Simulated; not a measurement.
# CaC2: a listed cell, distorted in several ways

A set of self-consistent runs on CaC2 under further strains and shifts, swapped elements, distortions that keep the symmetry, other functionals, to map its energy surface near the listed cell.

Computed with an electronic-structure code (DFT PBE, scalar-relativistic, plane waves, PAW, unless a step's input says otherwise).

### 1 The structure to begin with

Symmetry: Immm, No. 71, orthorhombic system. The conventional cell has a = 3.790 Å, b = 4.887 Å, c = 5.360 Å, α = 90.00°, β = 90.00°, γ = 90.00°. Around Ca (site symmetry mmm) lie 8 C at 2.62 to 2.75 Å. Around C (site symmetry m2m) lie 1 C at 1.26 Å.

Structure file:

```xyz
3
Lattice="-1.8949 2.4433 2.6801 1.8949 -2.4433 2.6801 1.8949 2.4433 -2.6801" Properties=species:S:1:pos:R:3 pbc="T T T"
Ca    0.0000    0.0000    0.0000
C     1.8949    1.8141    0.0000
C     0.0000    0.6292    2.6801
```

The structure comes from the Materials Project (structure only).

### 2 A distortion of lower symmetry

What differs from the listed cell: strain xx, yy, zz, yz, xz, xy = +4.3, +4.8, +1.5, +1.4, +0.0, +0.0 %; atoms moved by 0.06 Å root mean square, at most 0.06 Å.

File input.yaml:

```yaml
crystal:
  lattice:
    - [-1.9763941444, 2.5971350262, 2.7552002404]
    - [1.9763941444, -2.523109803, 2.6877173652]
    - [1.9763941444, 2.523109803, -2.6877173652]
  atoms:
    - { symbol: Ca, position: [0.0060714771, 0.0098899574, -0.0038184802] }
    - { symbol: C, position: [0.3828138972, 0.4995179819, 0.8832959153] }
    - { symbol: C, position: [0.6111146256, 0.4905920608, 0.1205225649] }
basis:
  ecutwfc: 420
kpoints:
  mp_grid: { grid: [10, 10, 10] }
hamiltonian:
  xc: pbe
scf:
  occupations: { method: gaussian, width: 0.02 }
output:
  forces: true
  stress: true
  eigenvalues: true
```

Standard output, cut to the lines that bear on the results:

```text
Warning: RAYON_NUM_THREADS=1 ignored (pool sized by the plan → 1); use --threads N
[...]
Pseudopotentials: kind: paw
Pseudopotential: Ca, paw, valence charge 10, recommended cutoff 420 eV (normal), Ca.paw
Pseudopotential: C, paw, valence charge 4, recommended cutoff 420 eV (normal), C.paw
Functional definition: PBE
[...]
Crystal: 3 atoms, lattice volume = 55.070 Å³
Basis set: ecut = 420 eV, 1069 PW (Γ), exchange–correlation on 60×60×60 points (8 copies of the dense FFT grid, shifted against one another)
Bands: 13, of which v1, the nominal top of the filled ones, is band 9 counted from 1 (8 counted from 0)
Symmetry: 2 space group operations
Space group: Cm (ITA 8), of the structure as read, at distance tolerance 3.8e-5 Å
k-points: 282 of 1000 (time reversal used)
[...]
SCF iter   1: F=—  HF=-2318.490453 eV  |F-HF|=—  |Δ(HF+E_count)|=         —  Δρ=2.20e-3  dr2=4.40e-3  ethr=1.77e-3  ⟨swp⟩=6.5  Hψ=25053  notcnv=0
[...]
SCF iter   6: F=-2318.494465 eV  HF=-2318.494465 eV  |F-HF|=1.56e-7  |Δ(HF+E_count)|=   4.01e-7  Δρ=1.92e-5  dr2=9.36e-8  ethr=5.56e-10  ⟨swp⟩=4.1  Hψ=16439  notcnv=0
[...]
SCF converged after 6 iterations
Free energy (F): -2318.494465 eV
[...]
E sigma→0 (E₀):  -2318.494465 eV
Fermi energy:    4.651447 eV
[...]
--- Forces (eV/Å), atoms counted from 1 ---
  atom   1  Ca     0.00000000     0.03807754    -0.24331371
  atom   2  C      0.00000000    -4.26653471     0.05953320
  atom   3  C      0.00000000     4.22857092     0.18383825
[...]
--- Stress (GPa, compression-positive) ---
       -5.458960       0.000000       0.000000
        0.000000       7.412936      -1.268658
        0.000000      -1.268651      -3.233163
  P = ⅓ Tr σ = -0.4264 GPa (-4.264 kbar)
--- Band table (eV; the first three rows and the last of 282) ---
  k-point 0: bands = ["-35.8720", "-16.8565", "-16.8411", "-16.7801", "-8.9906", "1.1494", "1.3024", "2.5807", "2.8927", "6.0257", "7.2053", "8.7365", "8.8989"]
[...]
```

Run time: 17 s. Hardware: 1 thread of an Arm CPU, shared host; peak memory 0.49 GiB.

### 3 Another functional, on a distorted cell: PBEsol

Against the listed cell: strain xx, yy, zz, yz, xz, xy = -3.4, -3.4, -3.4, +0.0, +0.0, +0.0 %.

File input.yaml:

```yaml
crystal:
  lattice:
    - [-1.8298633404, 2.3594329372, 2.5881758792]
    - [1.8298633404, -2.3594329372, 2.5881758792]
    - [1.8298633404, 2.3594329372, -2.5881758792]
  atoms:
    - { symbol: Ca, position: [0.0, 0.0, 0.0] }
    - { symbol: C, position: [0.37123907, 0.5, 0.87123907] }
    - { symbol: C, position: [0.62876093, 0.5, 0.12876093] }
basis:
  ecutwfc: 420
kpoints:
  mp_grid: { grid: [10, 10, 10] }
hamiltonian:
  xc: pbesol
scf:
  occupations: { method: gaussian, width: 0.02 }
output:
  forces: true
  stress: true
  eigenvalues: true
  populations: true
```

Standard output, cut to the lines that bear on the results:

```text
Warning: RAYON_NUM_THREADS=1 ignored (pool sized by the plan → 1); use --threads N
[...]
Pseudopotentials: kind: paw
Pseudopotential: Ca, paw, valence charge 10, recommended cutoff 420 eV (normal), Ca.paw
Pseudopotential: C, paw, valence charge 4, recommended cutoff 420 eV (normal), C.paw
Functional definition: PBEsol
[...]
Crystal: 3 atoms, lattice volume = 44.697 Å³
Basis set: ecut = 420 eV, 865 PW (Γ), exchange–correlation on 54×54×54 points (8 copies of the dense FFT grid, shifted against one another)
Bands: 13, of which v1, the nominal top of the filled ones, is band 9 counted from 1 (8 counted from 0)
Symmetry: 8 space group operations
Space group: Immm (ITA 71), of the structure as read, at distance tolerance 3.5e-5 Å
k-points: 171 of 1000
[...]
SCF iter   1: F=—  HF=-2286.789133 eV  |F-HF|=—  |Δ(HF+E_count)|=         —  Δρ=5.69e-3  dr2=1.39e-2  ethr=1.77e-3  ⟨swp⟩=6.6  Hψ=15198  notcnv=0
[...]
SCF converged after 7 iterations
Free energy (F): -2286.786167 eV
[...]
E sigma→0 (E₀):  -2286.786167 eV
Fermi energy:    6.155526 eV
[...]
--- Forces (eV/Å), atoms counted from 1 ---
  atom   1  Ca     0.00000000     0.00000000     0.00000000
  atom   2  C      0.00000000    -3.28825877     0.00000000
  atom   3  C      0.00000000     3.28825877     0.00000000
[...]
--- Stress (GPa, compression-positive) ---
        3.791003       0.000000       0.000000
        0.000000      19.320614       0.000000
        0.000000       0.000000       3.136213
  P = ⅓ Tr σ = 8.7493 GPa (87.493 kbar)
--- Band table (eV; the first three rows and the last of 171) ---
  k-point 0: bands = ["-32.9733", "-14.1013", "-14.0938", "-13.9482", "-7.6319", "2.6050", "3.0078", "4.3769", "4.6051", "7.2355", "8.6741", "10.8331", "11.1213"]
[...]
--- Löwdin populations: 3 sites ---
  site symbol       q [e]
     0     Ca      8.3797
     1      C      4.6882
     2      C      4.6882
  spilling = 0.013552 (of n_electrons = 18.000000)
```

It took 6 s on 1 thread of an Arm CPU, shared host; peak memory 0.34 GiB.

Per atom:

```csv
atom,Löwdin electrons
Ca1,8.38
C2,4.69
C3,4.69
```

The Löwdin counts miss 0.24 of the 18 electrons, which the atomic orbitals do not span, so they are no charges.

### 4 A distortion that keeps the symmetry

The change: strain xx, yy, zz, yz, xz, xy = +3.7, +4.8, +1.3, +0.0, +0.0, +0.0 %; atoms moved by 0.06 Å root mean square, at most 0.07 Å.

File input.yaml:

```yaml
crystal:
  lattice:
    - [-1.96494909, 2.5608309604, 2.7137668263]
    - [1.96494909, -2.5608309604, 2.7137668263]
    - [1.96494909, 2.5608309604, -2.7137668263]
  atoms:
    - { symbol: Ca, position: [0.0, 0.0, 0.0] }
    - { symbol: C, position: [0.3862773089, 0.5, 0.8862773089] }
    - { symbol: C, position: [0.6137226911, 0.5, 0.1137226911] }
basis:
  ecutwfc: 420
kpoints:
  mp_grid: { grid: [10, 10, 10] }
hamiltonian:
  xc: pbe
scf:
  occupations: { method: gaussian, width: 0.02 }
output:
  forces: true
  stress: true
  eigenvalues: true
```

Standard output, cut to the lines that bear on the results:

```text
Warning: RAYON_NUM_THREADS=1 ignored (pool sized by the plan → 1); use --threads N
[...]
Pseudopotentials: kind: paw
Pseudopotential: Ca, paw, valence charge 10, recommended cutoff 420 eV (normal), Ca.paw
Pseudopotential: C, paw, valence charge 4, recommended cutoff 420 eV (normal), C.paw
Functional definition: PBE
[...]
Crystal: 3 atoms, lattice volume = 54.622 Å³
Basis set: ecut = 420 eV, 1047 PW (Γ), exchange–correlation on 60×60×60 points (8 copies of the dense FFT grid, shifted against one another)
Bands: 13, of which v1, the nominal top of the filled ones, is band 9 counted from 1 (8 counted from 0)
Symmetry: 8 space group operations
Space group: Immm (ITA 71), of the structure as read, at distance tolerance 3.8e-5 Å
k-points: 171 of 1000
[...]
SCF iter   1: F=—  HF=-2318.177142 eV  |F-HF|=—  |Δ(HF+E_count)|=         —  Δρ=2.23e-3  dr2=4.48e-3  ethr=1.77e-3  ⟨swp⟩=6.5  Hψ=15140  notcnv=0
[...]
SCF iter   6: F=-2318.182325 eV  HF=-2318.182325 eV  |F-HF|=3.21e-8  |Δ(HF+E_count)|=   4.42e-6  Δρ=4.31e-6  dr2=9.05e-9  ethr=5.56e-10  ⟨swp⟩=3.8  Hψ=9325  notcnv=0
[...]
SCF converged after 6 iterations
Free energy (F): -2318.182325 eV
[...]
E sigma→0 (E₀):  -2318.182325 eV
Fermi energy:    4.749843 eV
[...]
--- Forces (eV/Å), atoms counted from 1 ---
  atom   1  Ca     0.00000000     0.00000000     0.00000000
  atom   2  C      0.00000000    -9.90612096    -0.00000000
  atom   3  C     -0.00000000     9.90612096     0.00000000
[...]
--- Stress (GPa, compression-positive) ---
       -5.516220       0.000000       0.000000
        0.000000      25.621860      -0.000000
        0.000000      -0.000000      -3.573732
  P = ⅓ Tr σ = 5.5106 GPa (55.106 kbar)
--- Band table (eV; the first three rows and the last of 171) ---
  k-point 0: bands = ["-35.8471", "-16.8213", "-16.8185", "-16.7540", "-9.1734", "1.3090", "1.4278", "2.4145", "2.7559", "6.1935", "7.4469", "8.7736", "8.9496"]
[...]
```

Wall time 5.4 s (1 thread of an Arm CPU, shared host); peak memory 0.38 GiB.

### 5 Substitution of an element, cell strained: Ca → Mg, first probe

What differs from the listed cell: Mg takes all sites of Ca, and lengths are scaled by 0.936 as a first guess of the size; strain xx, yy, zz, yz, xz, xy = -0.6, -0.6, -0.6, +0.0, +0.0, +0.0 %.

File input.yaml:

```yaml
crystal:
  lattice:
    - [-1.7626685914, 2.2727917654, 2.4931349957]
    - [1.7626685914, -2.2727917654, 2.4931349957]
    - [1.7626685914, 2.2727917654, -2.4931349957]
  atoms:
    - { symbol: Mg, position: [0.0, 0.0, 0.0] }
    - { symbol: C, position: [0.37123907, 0.5, 0.87123907] }
    - { symbol: C, position: [0.62876093, 0.5, 0.12876093] }
basis:
  ecutwfc: 420
kpoints:
  mp_grid: { grid: [6, 6, 6] }
hamiltonian:
  xc: pbe
scf:
  occupations: { method: gaussian, width: 0.1 }
output:
  forces: true
  stress: true
  eigenvalues: true
```

Standard output, cut to the lines that bear on the results:

```text
[...]
SCF converged after 6 iterations
Free energy (F): -2423.912061 eV
[...]
E sigma→0 (E₀):  -2423.912061 eV
Fermi energy:    5.120770 eV
[...]
--- Forces (eV/Å), atoms counted from 1 ---
  atom   1  Mg     0.00000000     0.00000000    -0.00000000
  atom   2  C      0.00000000    -8.78658846    -0.00000000
  atom   3  C     -0.00000000     8.78658846     0.00000000
[...]
--- Stress (GPa, compression-positive) ---
       -9.703890       0.000000       0.000000
        0.000000      36.562167      -0.000000
        0.000000      -0.000000      -5.389005
  P = ⅓ Tr σ = 7.1564 GPa (71.564 kbar)
--- Band table (eV; the first three rows and the last of 46) ---
  k-point 0: bands = ["-70.4422", "-37.2133", "-37.2026", "-37.1629", "-9.4587", "0.3928", "1.8376", "2.7132", "3.3273", "7.8935", "9.9977", "12.2344", "15.3129"]
[...]
```

It took 1.1 s on 1 thread of an Arm CPU, shared host; peak memory 0.28 GiB.

### 6 Substitution of an element, cell strained: Ca → Mg

input.yaml: that of step 5 with these lines changed.

```diff
@@ -12,3 +12,3 @@
 kpoints:
-  mp_grid: { grid: [6, 6, 6] }
+  mp_grid: { grid: [8, 8, 8] }
 hamiltonian:
@@ -16,3 +16,3 @@
 scf:
-  occupations: { method: gaussian, width: 0.1 }
+  occupations: { method: gaussian, width: 0.02 }
 output:
```

Standard output, cut to the lines that bear on the results:

```text
Warning: RAYON_NUM_THREADS=1 ignored (pool sized by the plan → 1); use --threads N
[...]
Pseudopotentials: kind: paw
Pseudopotential: Mg, paw, valence charge 10, recommended cutoff 420 eV (normal), Mg.paw
Pseudopotential: C, paw, valence charge 4, recommended cutoff 420 eV (normal), C.paw
Functional definition: PBE
[...]
Crystal: 3 atoms, lattice volume = 39.952 Å³
Basis set: ecut = 420 eV, 795 PW (Γ), exchange–correlation on 54×54×54 points (8 copies of the dense FFT grid, shifted against one another)
Bands: 13, of which v1, the nominal top of the filled ones, is band 9 counted from 1 (8 counted from 0)
Symmetry: 8 space group operations
Space group: Immm (ITA 71), of the structure as read, at distance tolerance 3.4e-5 Å
k-points: 95 of 512
[...]
SCF iter   1: F=—  HF=-2423.908062 eV  |F-HF|=—  |Δ(HF+E_count)|=         —  Δρ=2.96e-3  dr2=5.94e-3  ethr=1.77e-3  ⟨swp⟩=6.2  Hψ=7093  notcnv=0
[...]
SCF iter   6: F=-2423.912068 eV  HF=-2423.912068 eV  |F-HF|=6.34e-10  |Δ(HF+E_count)|=   3.08e-8  Δρ=1.91e-6  dr2=5.37e-10  ethr=1.04e-10  ⟨swp⟩=3.0  Hψ=4369  notcnv=0
[...]
SCF converged after 6 iterations
Free energy (F): -2423.912068 eV
[...]
E sigma→0 (E₀):  -2423.912068 eV
Fermi energy:    5.147015 eV
[...]
--- Forces (eV/Å), atoms counted from 1 ---
  atom   1  Mg     0.00000000     0.00000000     0.00000000
  atom   2  C      0.00000000    -8.78647639    -0.00000000
  atom   3  C     -0.00000000     8.78647639     0.00000000
[...]
--- Stress (GPa, compression-positive) ---
       -9.707909       0.000000       0.000000
        0.000000      36.564090      -0.000000
        0.000000      -0.000000      -5.385527
  P = ⅓ Tr σ = 7.1569 GPa (71.569 kbar)
--- Band table (eV; the first three rows and the last of 95) ---
  k-point 0: bands = ["-70.4423", "-37.2133", "-37.2027", "-37.1630", "-9.4587", "0.3928", "1.8376", "2.7132", "3.3273", "7.8935", "9.9978", "12.2345", "15.3129"]
[...]
```

It took 2.3 s on 1 thread of an Arm CPU, shared host; peak memory 0.31 GiB.

(Part 1 of 2 ends here.)
